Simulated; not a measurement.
# BeS: short molecular dynamics

Aim: for BeS, run short molecular dynamics at set temperatures.

The COD entry's cell or inner coordinates are ideal or old and differ from later refinements, so a difference from it is no clean test against experiment.

Computed with an electronic-structure code (DFT PBE, scalar-relativistic, plane waves, PAW, unless a step's input says otherwise).

**1. The starting structure**

It takes space group F-43m (No. 216, cubic). Conventional cell: a = 4.850 Å, b = 4.850 Å, c = 4.850 Å, α = 90.00°, β = 90.00°, γ = 90.00°. Be (site symmetry -43m) has 4 S at 2.10 Å as nearest neighbours. S (site symmetry -43m) is surrounded by 4 Be at 2.10 Å.

As a file:

```cif
data_structure
_symmetry_space_group_name_H-M 'F-43m'
_symmetry_Int_Tables_number 216
_cell_length_a 4.8500
_cell_length_b 4.8500
_cell_length_c 4.8500
_cell_angle_alpha 90.000
_cell_angle_beta 90.000
_cell_angle_gamma 90.000
_cell_volume 114.08
loop_
_atom_site_label
_atom_site_type_symbol
_atom_site_symmetry_multiplicity
_atom_site_Wyckoff_symbol
_atom_site_fract_x
_atom_site_fract_y
_atom_site_fract_z
_atom_site_occupancy
Be1 Be 4 a 0.00000 0.00000 0.00000 1
S1 S 4 c 0.25000 0.25000 0.25000 1
```

Source of the structure: the Crystallography Open Database.

**2. Quick check of gap, pressure and forces**

File input.yaml:

```yaml
crystal:
  lattice:
    - [0.0, 2.425, 2.425]
    - [2.425, 0.0, 2.425]
    - [2.425, 2.425, 0.0]
  atoms:
    - { symbol: Be, position: [0.0, 0.0, 0.0] }
    - { symbol: S, position: [0.75, 0.75, 0.75] }
basis:
  ecutwfc: 420
kpoints:
  mp_grid: { grid: [6, 6, 6] }
hamiltonian:
  xc: pbe
scf:
  occupations: { method: gaussian, width: 0.1 }
output:
  forces: true
  stress: true
  eigenvalues: true
```

Command:

```bash
$ dft run input.yaml --threads 4 --pin off --max-ram 5120MiB --backend cpu --events-out ev --progress --plain --runs-dir out
```

The program printed (excerpt; [...] marks lines left out):

```text
Warning: RAYON_NUM_THREADS=4 ignored (pool sized by the plan → 4); use --threads N
[...]
Pseudopotentials: kind: paw
Pseudopotential: Be, paw, valence charge 2, recommended cutoff 420 eV (normal), Be.paw
Pseudopotential: S, paw, valence charge 6, recommended cutoff 420 eV (normal), S.paw
Functional definition: PBE
[...]
Crystal: 2 atoms, lattice volume = 28.521 Å³
Basis set: ecut = 420 eV, 537 PW (Γ), exchange–correlation on 48×48×48 points (8 copies of the dense FFT grid, shifted against one another)
Bands: 8, of which v1, the nominal top of the filled ones, is band 4 counted from 1 (3 counted from 0)
Symmetry: 24 space group operations
Space group: F-43m (ITA 216), of the structure as read, at distance tolerance 3.1e-5 Å
k-points: 16 of 216 (time reversal used)
[...]
SCF iter   1: F=—  HF=-996.960929 eV  |F-HF|=—  |Δ(HF+E_count)|=         —  Δρ=7.33e-4  dr2=1.45e-4  ethr=1.77e-3  ⟨swp⟩=5.2  Hψ=1047  notcnv=0
[...]
SCF iter   6: F=-996.960579 eV  HF=-996.960579 eV  |F-HF|=1.21e-9  |Δ(HF+E_count)|=   8.08e-8  Δρ=2.85e-6  dr2=2.82e-9  ethr=1.10e-9  ⟨swp⟩=2.2  Hψ=461  notcnv=0
[...]
SCF converged after 6 iterations
Free energy (F): -996.960579 eV
[...]
E sigma→0 (E₀):  -996.960579 eV
Fermi energy:    6.896060 eV
[...]
--- Forces (eV/Å), atoms counted from 1 ---
  atom   1  Be    -0.00000000     0.00000000     0.00000000
  atom   2  S     -0.00000000     0.00000000    -0.00000000
[...]
--- Stress (GPa, compression-positive) ---
        1.583613       0.000000      -0.000000
        0.000000       1.583613       0.000000
       -0.000000       0.000000       1.583613
  P = ⅓ Tr σ = 1.5836 GPa (15.836 kbar)
--- Band table (eV; the first three rows and the last of 16) ---
  k-point 0: bands = ["-8.3501", "5.3417", "5.3417", "5.3417", "10.9922", "10.9922", "10.9922", "11.2289"]
[...]
```

Wall time 0.31 s (4 threads of an x86-64 CPU, shared host); peak memory 0.31 GiB.

The cell is taken as given, not relaxed at this level.

**3. Reference: the perfect supercell**

File input.yaml:

```yaml
crystal:
  lattice:
    - [-4.85, 4.85, 0.0]
    - [-4.85, 0.0, 4.85]
    - [0.0, 4.85, 4.85]
  atoms:
    - { symbol: Be, position: [0.0, 0.0, 0.0] }
    - { symbol: Be, position: [0.5, 0.0, 0.0] }
    - { symbol: Be, position: [0.0, 0.5, 0.0] }
    - { symbol: Be, position: [0.0, 0.0, 0.5] }
    - { symbol: Be, position: [0.5, 0.5, 0.0] }
    - { symbol: Be, position: [0.5, 0.0, 0.5] }
    - { symbol: Be, position: [0.0, 0.5, 0.5] }
    - { symbol: Be, position: [0.5, 0.5, 0.5] }
    - { symbol: S, position: [0.625, 0.625, 0.125] }
    - { symbol: S, position: [0.125, 0.625, 0.125] }
    - { symbol: S, position: [0.625, 0.125, 0.125] }
    - { symbol: S, position: [0.625, 0.625, 0.625] }
    - { symbol: S, position: [0.125, 0.125, 0.125] }
    - { symbol: S, position: [0.125, 0.625, 0.625] }
    - { symbol: S, position: [0.625, 0.125, 0.625] }
    - { symbol: S, position: [0.125, 0.125, 0.625] }
  symmetry: { detect: false }
basis:
  ecutwfc: 420
kpoints:
  mp_grid: { grid: [2, 2, 2], shift: [0.5, 0.5, 0.5] }
hamiltonian:
  xc: pbe
scf:
  occupations: { method: gaussian, width: 0.1 }
output:
  forces: true
  stress: true
  eigenvalues: true
```

Command:

```bash
$ dft run input.yaml --threads 4 --pin off --max-ram 5120MiB --backend cpu --events-out ev --progress --plain --runs-dir out
```

The program printed (excerpt; [...] marks lines left out):

```text
Warning: RAYON_NUM_THREADS=4 ignored (pool sized by the plan → 4); use --threads N
[...]
Pseudopotentials: kind: paw
Pseudopotential: Be, paw, valence charge 2, recommended cutoff 420 eV (normal), Be.paw
Pseudopotential: S, paw, valence charge 6, recommended cutoff 420 eV (normal), S.paw
Functional definition: PBE
[...]
Crystal: 16 atoms, lattice volume = 228.168 Å³
Basis set: ecut = 420 eV, 4477 PW (Γ), exchange–correlation on 96×96×96 points (8 copies of the dense FFT grid, shifted against one another)
Bands: 48, of which v1, the nominal top of the filled ones, is band 32 counted from 1 (31 counted from 0)
Symmetry: 1 space group operations
k-points: 4 of 8 (time reversal used)
[...]
SCF iter   1: F=—  HF=-7975.708787 eV  |F-HF|=—  |Δ(HF+E_count)|=         —  Δρ=1.19e-3  dr2=2.37e-3  ethr=1.77e-3  ⟨swp⟩=14.2  Hψ=1310  notcnv=0
[...]
SCF iter   6: F=-7975.706405 eV  HF=-7975.706405 eV  |F-HF|=3.88e-9  |Δ(HF+E_count)|=   6.51e-8  Δρ=1.89e-6  dr2=6.40e-9  ethr=1.56e-10  ⟨swp⟩=8.0  Hψ=626  notcnv=0
[...]
SCF converged after 6 iterations
Free energy (F): -7975.706405 eV
[...]
E sigma→0 (E₀):  -7975.706405 eV
Fermi energy:    7.109585 eV
[...]
--- Forces (eV/Å), atoms counted from 1 ---
  atom   1  Be     0.02191690    -0.02191803    -0.02191767
  atom   2  Be     0.02192054    -0.02192174    -0.02191473
  atom   3  Be     0.02192017    -0.02191500    -0.02192125
  atom   4  Be     0.02191482    -0.02192053    -0.02192046
  atom   5  Be     0.02192367    -0.02191812    -0.02191773
  atom   6  Be     0.02191783    -0.02192384    -0.02191668
  atom   7  Be     0.02191759    -0.02191717    -0.02192337
  atom   8  Be     0.02192154    -0.02192097    -0.02192055
[...]
--- Stress (GPa, compression-positive) ---
        1.543928       0.509229       0.509226
        0.509229       1.543929      -0.509228
        0.509226      -0.509228       1.543928
  P = ⅓ Tr σ = 1.5439 GPa (15.439 kbar)
--- Band table (eV) ---
[...]
```

Run time: 1.1 s. Hardware: 4 threads of an x86-64 CPU, shared host; peak memory 0.55 GiB.

**4. Molecular dynamics, 2600 K**

119 steps of 1.5 fs with a Langevin thermostat and barostat, velocities drawn for 2600 K, at 1.10 times the reference volume, target pressure 0 GPa.

Changes to input.yaml since step 3:

```diff
@@ -2,5 +2,5 @@
   lattice:
-    - [-4.85, 4.85, 0.0]
-    - [-4.85, 0.0, 4.85]
-    - [0.0, 4.85, 4.85]
+    - [-5.00655856, 5.00655856, 0.0]
+    - [-5.00655856, 0.0, 5.00655856]
+    - [0.0, 5.00655856, 5.00655856]
   atoms:
@@ -22,3 +22,2 @@
     - { symbol: S, position: [0.125, 0.125, 0.625] }
-  symmetry: { detect: false }
 basis:
@@ -30,3 +29,5 @@
 scf:
-  occupations: { method: gaussian, width: 0.1 }
+  occupations: { method: fermi_dirac, width: 0.2241 }
+  lower_state_search: "off"
+  convergence: { dr2_threshold: 1.0e-07 }
 output:
@@ -34,2 +35,10 @@
   stress: true
-  eigenvalues: true
+md:
+  timestep: 1.5
+  n_steps: 119
+  ensemble: npt_langevin
+  temperature: 2600.0
+  initial_velocities: maxwell_boltzmann
+  seed: 25982
+  friction: 0.005
+  pressure: 0.0
```

Command:

```bash
$ dft run input.yaml --threads 4 --pin off --max-ram 5120MiB --backend cpu --events-out ev --progress --plain --runs-dir out
```

The program printed (excerpt; [...] marks lines left out):

```text
Warning: md: disabling space-group detection — thermal motion breaks the input geometry's symmetry, so no spatial operation reduces the k-mesh or symmetrises the density; time reversal is kept, so that k and −k are solved as one point where they differ and the mesh holds both, and exact [...]
Warning: md.ensemble: scf.convergence.dr2_threshold = 1e-7 eV (the SCF's general default) is looser than the 8e-8 eV advised for a trajectory that moves its cell on the stress, at its friction, temperature and timestep (5e-9 eV for each atom of the cell: 16). What an SCF threshold leaves [...]
Warning: RAYON_NUM_THREADS=4 ignored (pool sized by the plan → 4); use --threads N
band count auto-derived: 51 (N_el = 64.0; filled up to band 32; 48 by the electrons, moments and atoms)
[...]
Pseudopotentials: kind: paw
Pseudopotential: Be, paw, valence charge 2, recommended cutoff 420 eV (normal), Be.paw
Pseudopotential: S, paw, valence charge 6, recommended cutoff 420 eV (normal), S.paw
Functional definition: PBE
[...]
Crystal: 16 atoms, lattice volume = 250.985 Å³
[...]
k-points: 4 of 8 (time reversal used)
[...]
SCF iter   1: F=—  HF=-7975.321847 eV  |F-HF|=—  |Δ(HF+E_count)|=         —  Δρ=1.01e-3  dr2=1.91e-3  ethr=1.77e-3  ⟨swp⟩=11.0  Hψ=1249  notcnv=0
[...]
md step     0: t =     0.00 fs  T =  2437.5 K  F+E_penalty+E_count = -7975.32173279 eV  E_kin = 5.041140 eV  conserved = -7971.51856091 eV  P_inst = -4.1866 GPa  V = 250.9851 Å³  selection 1  (6 SCF iters)
[...]
md step    12: t =    18.00 fs  T =   934.8 K  F+E_penalty+E_count = -7971.75021541 eV  E_kin = 1.933235 eV  conserved = -7971.50831720 eV  P_inst = -1.0503 GPa  V = 251.4868 Å³  selection 1  (5 SCF iters)
[...]
md step    24: t =    36.00 fs  T =  1017.3 K  F+E_penalty+E_count = -7971.69352713 eV  E_kin = 2.104035 eV  conserved = -7971.51071455 eV  P_inst = -2.0531 GPa  V = 249.8188 Å³  selection 1  (5 SCF iters)
[...]
md step    36: t =    54.00 fs  T =  1533.7 K  F+E_penalty+E_count = -7972.02854886 eV  E_kin = 3.171852 eV  conserved = -7971.51287481 eV  P_inst = -2.0556 GPa  V = 246.7703 Å³  selection 1  (5 SCF iters)
[...]
md step    46: t =    69.00 fs  T =  1337.0 K  F+E_penalty+E_count = -7971.23754394 eV  E_kin = 2.765065 eV  conserved = -7971.51115057 eV  P_inst = -1.3027 GPa  V = 245.1834 Å³  selection 1  (5 SCF iters)
md step    47: t =    70.50 fs  T =  1445.6 K  F+E_penalty+E_count = -7971.23990338 eV  E_kin = 2.989663 eV  conserved = -7971.51287919 eV  P_inst = -1.2086 GPa  V = 245.1049 Å³  selection 1  (5 SCF iters)
```

**5. The log goes on: dynamics (npt_langevin) at 2600 K, volume x 1.1**

The log, continued (excerpt; [...] marks lines left out):

```text
md step    48: t =    72.00 fs  T =  1455.2 K  F+E_penalty+E_count = -7971.25375127 eV  E_kin = 3.009666 eV  conserved = -7971.51365078 eV  P_inst = -1.1942 GPa  V = 244.9979 Å³  selection 1  (4 SCF iters)
[...]
md step    66: t =    99.00 fs  T =  1662.1 K  F+E_penalty+E_count = -7971.71830370 eV  E_kin = 3.437567 eV  conserved = -7971.51094756 eV  P_inst = 1.7978 GPa  V = 239.7132 Å³  selection 1  (5 SCF iters)
[...]
md step    84: t =   126.00 fs  T =  2425.3 K  F+E_penalty+E_count = -7972.25793981 eV  E_kin = 5.015820 eV  conserved = -7971.51952359 eV  P_inst = 4.6287 GPa  V = 232.5187 Å³  selection 1  (4 SCF iters)
[...]
md step   102: t =   153.00 fs  T =  1360.5 K  F+E_penalty+E_count = -7970.65084689 eV  E_kin = 2.813784 eV  conserved = -7971.51242566 eV  P_inst = 6.1169 GPa  V = 229.4927 Å³  selection 2  (4 SCF iters)
[...]
  atom   5  Be     0.45433937    -0.24504328    -0.26350025
  atom   6  Be     0.55001474    -1.00911700    -2.41878302
  atom   7  Be    -0.94986279    -0.09648116    -1.17223507
  atom   8  Be    -0.30083545    -0.14421793    -1.75595431
[...]
--- Stress (GPa, compression-positive) ---
        2.415738      -1.401489      -0.032798
       -1.401490       3.999086      -0.570929
       -0.032775      -0.570929       2.112149
  P = ⅓ Tr σ = 2.8423 GPa (28.423 kbar)
--- MD trajectory: 119 steps, t = 0.0 → 178.5 fs ---
  final state: T = 1482.6 K   F+E_penalty+E_count = -7970.72443870 eV   E_kin = 3.066326 eV
  conserved energy: peak-to-peak 1.494e-2 eV (9.340e-4 eV/atom) at the most on one of 2 selections of grids, which stood over 34.5 fs
  cell: V = 232.1140 Å³ at the end; means of 120 rows, the approach among them: V = 240.6783 Å³, P_inst = 1.1393 GPa
  mean static stress (GPa): xx -0.6804  yy -0.0760  zz -0.2373  yz 0.0305  xz 1.0701  xy -0.0384
  the result is of one more SCF, on plane waves selected at the last cell: its energy does not rank with the rows'
```

It took 1.9 min on 4 threads of an x86-64 CPU, shared host; peak memory 0.66 GiB.

**6. The trajectory in numbers**

Every 6 steps (energy changes from step 0; pressure with its kinetic part):

```tsv
time (fs)	T (K)	potential (meV/atom)	pressure (GPa)
0.0	2438	0.0	-4.2
9.0	1747	105.1	-2.6
18.0	935	223.2	-1.1
27.0	1160	230.9	-1.7
36.0	1017	226.8	-2.1
45.0	1077	218.2	-2.1
54.0	1534	205.8	-2.1
63.0	1288	238.8	-1.7
72.0	1455	254.2	-1.2
81.0	1296	245.9	-1.2
90.0	1585	226.6	-0.2
99.0	1662	225.2	1.8
108.0	1823	187.7	3.0
117.0	2015	218.0	4.6
126.0	2425	191.5	4.6
135.0	2095	216.2	5.3
144.0	1577	272.8	6.2
153.0	1360	291.9	6.1
162.0	2131	217.1	3.9
171.0	1717	265.8	3.9
```

Frames as positions (Å) and forces (eV/Å):

```xyz
16
Lattice="-4.896 4.896 0.000 -4.896 0.000 4.896 0.000 4.896 4.896" Properties=species:S:1:pos:R:3:forces:R:3 pbc="T T T" time_fs=118.5 T_K=2054
Be   -0.107    0.084    0.174   -1.251   -1.775    0.761
Be   -2.556    2.697   -0.123    0.933   -2.806   -0.743
Be   -2.424    0.205    2.763    0.284   -0.862   -0.671
Be    0.166    2.552    2.144    0.594    0.543    2.030
Be   -4.893    2.516    2.530    1.180   -1.211   -0.783
Be   -2.470    4.794    2.449    0.651   -0.329    0.384
Be   -2.220    2.164    4.988   -1.042    1.320   -1.104
Be   -4.560    5.008    5.214   -0.398    0.379   -2.010
S    -6.140    3.441    3.583   -0.307    3.709    1.179
S    -3.920    1.188    3.982    2.890    1.150   -2.202
S    -3.679    3.542    1.103   -1.045    2.114    2.633
S    -5.961    6.101    6.220    0.078   -1.807    0.528
S    -1.178    1.374    1.448   -1.695   -1.233   -1.238
S    -3.350    3.690    5.985   -0.499    0.174    1.551
S    -3.597    6.159    3.520   -0.318   -0.466    0.992
S    -1.155    3.505    3.800   -0.054    1.099   -1.308
16
Lattice="-4.878 4.878 0.000 -4.878 0.000 4.878 0.000 4.878 4.878" Properties=species:S:1:pos:R:3:forces:R:3 pbc="T T T" time_fs=178.5 T_K=1483
Be    0.056    0.137    0.035   -2.035   -0.805    0.387
Be   -2.428    2.952   -0.062    1.637   -2.106   -0.679
Be   -2.613   -0.076    2.757    0.204    0.745   -1.250
Be    0.199    2.055    2.173   -0.282    0.473    1.598
Be   -5.000    2.359    2.490    0.454   -0.245   -0.263
Be   -2.344    4.725    2.511    0.550   -1.009   -2.419
Be   -2.051    2.787    5.131   -0.950   -0.096   -1.172
Be   -4.428    5.183    5.151   -0.301   -0.144   -1.756
S    -5.917    3.897    3.552   -0.181   -1.349    1.019
S    -3.672    1.247    3.888    0.165    1.879   -1.649
S    -3.773    3.664    1.108   -0.170   -0.024    1.811
S    -6.127    5.942    5.830    0.577    1.338    2.158
S    -1.400    1.220    1.353    0.508   -0.090   -1.116
S    -3.782    3.676    6.214    2.526   -0.711   -0.021
S    -3.114    5.942    3.664   -3.138    3.003    1.170
S    -1.041    3.613    3.436    0.436   -0.857    2.183
```

Pair distribution functions g(r) over the second half, up to half the cell's height:

```tsv
r (Å)	Be-S	Be-Be
1.75	0.0	0.0
1.85	1.1	0.0
1.95	4.0	0.0
2.05	4.6	0.0
2.15	4.4	0.0
2.25	3.3	0.0
2.35	1.9	0.0
2.45	0.7	0.0
2.55	0.2	0.0
2.65	0.1	0.1
2.75	0.1	0.1
```

**7. A check of the last frame with more k-points**

File input.yaml:

```yaml
crystal:
  lattice:
    - [-4.877797528, 4.877797528, 0.0]
    - [-4.877797528, 0.0, 4.877797528]
    - [0.0, 4.877797528, 4.877797528]
  atoms:
    - { symbol: Be, position: [0.0047231117, 0.9838167708, 0.0234218688] }
    - { symbol: Be, position: [0.5578959985, 0.9399164975, 0.0472775352] }
    - { symbol: Be, position: [0.9775266523, 0.5582422854, 0.0069396517] }
    - { symbol: Be, position: [0.9675980744, 0.9916979915, 0.4537892869] }
    - { symbol: Be, position: [0.4991172612, 0.5259851285, 0.9844812392] }
    - { symbol: Be, position: [0.4672274074, 0.0133453723, 0.5015180112] }
    - { symbol: Be, position: [0.9700336407, 0.4504596125, 0.6013846203] }
    - { symbol: Be, position: [0.4572262529, 0.4506455858, 0.6052956735] }
    - { symbol: S, position: [0.641772419, 0.5711953664, 0.1570896614] }
    - { symbol: S, position: [0.1057531742, 0.6470793027, 0.1499970016] }
    - { symbol: S, position: [0.648842703, 0.1247086372, 0.1024178483] }
    - { symbol: S, position: [0.6395013017, 0.616684157, 0.5785854148] }
    - { symbol: S, position: [0.1299223487, 0.157086609, 0.1202483494] }
    - { symbol: S, position: [0.1274496427, 0.6478086064, 0.6260836369] }
    - { symbol: S, position: [0.5526916079, 0.0856635182, 0.6654232025] }
    - { symbol: S, position: [0.1248700453, 0.0885688931, 0.6158988476] }
basis:
  ecutwfc: 420
kpoints:
  mp_grid: { grid: [4, 4, 4] }
hamiltonian:
  xc: pbe
scf:
  occupations: { method: fermi_dirac, width: 0.2241 }
output:
  forces: true
  stress: true
  eigenvalues: true
  populations: true
```

Command:

```bash
$ dft run input.yaml --threads 4 --pin off --max-ram 5120MiB --backend cpu --events-out ev --progress --plain --runs-dir out
```

The program printed (excerpt; [...] marks lines left out):

```text
Warning: RAYON_NUM_THREADS=4 ignored (pool sized by the plan → 4); use --threads N
band count auto-derived: 51 (N_el = 64.0; filled up to band 32; 48 by the electrons, moments and atoms)
[...]
Pseudopotentials: kind: paw
Pseudopotential: Be, paw, valence charge 2, recommended cutoff 420 eV (normal), Be.paw
Pseudopotential: S, paw, valence charge 6, recommended cutoff 420 eV (normal), S.paw
Functional definition: PBE
[...]
Crystal: 16 atoms, lattice volume = 232.114 Å³
Basis set: ecut = 420 eV, 4573 PW (Γ), exchange–correlation on 96×96×96 points (8 copies of the dense FFT grid, shifted against one another)
Bands: 51, of which v1, the nominal top of the filled ones, is band 32 counted from 1 (31 counted from 0)
Symmetry: 1 space group operations
Space group: P1 (ITA 1), of the structure as read, at distance tolerance 6.1e-5 Å
k-points: 36 of 64 (time reversal used)
[...]
  atom   4  Be    -0.29303026     0.49527673     1.63592354
  atom   5  Be     0.43352478    -0.22878621    -0.26044032
  atom   6  Be     0.55107242    -0.99460268    -2.38747713
  atom   7  Be    -0.96678233    -0.08651756    -1.16429214
  atom   8  Be    -0.29876759    -0.12994221    -1.76285044
[...]
--- Stress (GPa, compression-positive) ---
        2.315234      -1.814797      -0.486581
       -1.814798       3.958291      -0.077978
       -0.486558      -0.077978       2.108031
  P = ⅓ Tr σ = 2.7939 GPa (27.939 kbar)
--- Band table (eV; the first three rows and the last of 36) ---
[...]
--- Löwdin populations: 16 sites ---
  site symbol       q [e]
     0     Be      0.6075
     1     Be      0.6086
     2     Be      0.6025
     3     Be      0.6088
     4     Be      0.6300
     5     Be      0.5815
     6     Be      0.6203
     7     Be      0.5867
     8      S      7.0703
     9      S      7.1024
    10      S      7.0918
    11      S      7.0508
    12      S      7.0769
    13      S      7.0561
    14      S      7.0731
    15      S      7.0770
  spilling = 0.039934 (of n_electrons = 64.000000)
```

It took 9.6 s on 4 threads of an x86-64 CPU, shared host; peak memory 0.83 GiB.

By site:

```tsv
atom	Löwdin electrons
Be1	0.61
Be2	0.61
Be3	0.60
Be4	0.61
Be5	0.63
Be6	0.58
Be7	0.62
Be8	0.59
S9	7.07
S10	7.10
S11	7.09
S12	7.05
S13	7.08
S14	7.06
S15	7.07
S16	7.08
```

The Löwdin counts miss 2.56 of the 64 electrons, which the atomic orbitals do not span, so they are no charges.

Against the trajectory's mesh the free energy moves by -0.6 meV/atom and the forces by up to 0.074 eV/Å.

**8. Results**

| quantity | value |
| --- | --- |
| mean temperature, second half (2600 K run) | 1814 K, spread 299 K |
| mean pressure, second half (2600 K run) | 4.1 GPa |
| mean potential energy above the perfect cell (2600 K run) | 258 meV/atom |
| mean volume, second half (2600 K run) | 14.58 Å³/atom |
| mean square move, first to last frame (2600 K run) | Be 0.16, S 0.12 Å² |

**Reading.** Over the second half of the 2600 K run the temperature averages 1814 K, with a standard deviation of 299 K. The coarse mesh of the trajectory leaves force errors of up to 0.07 eV/Å. Runs this short are not equilibrated, so the means are rough.
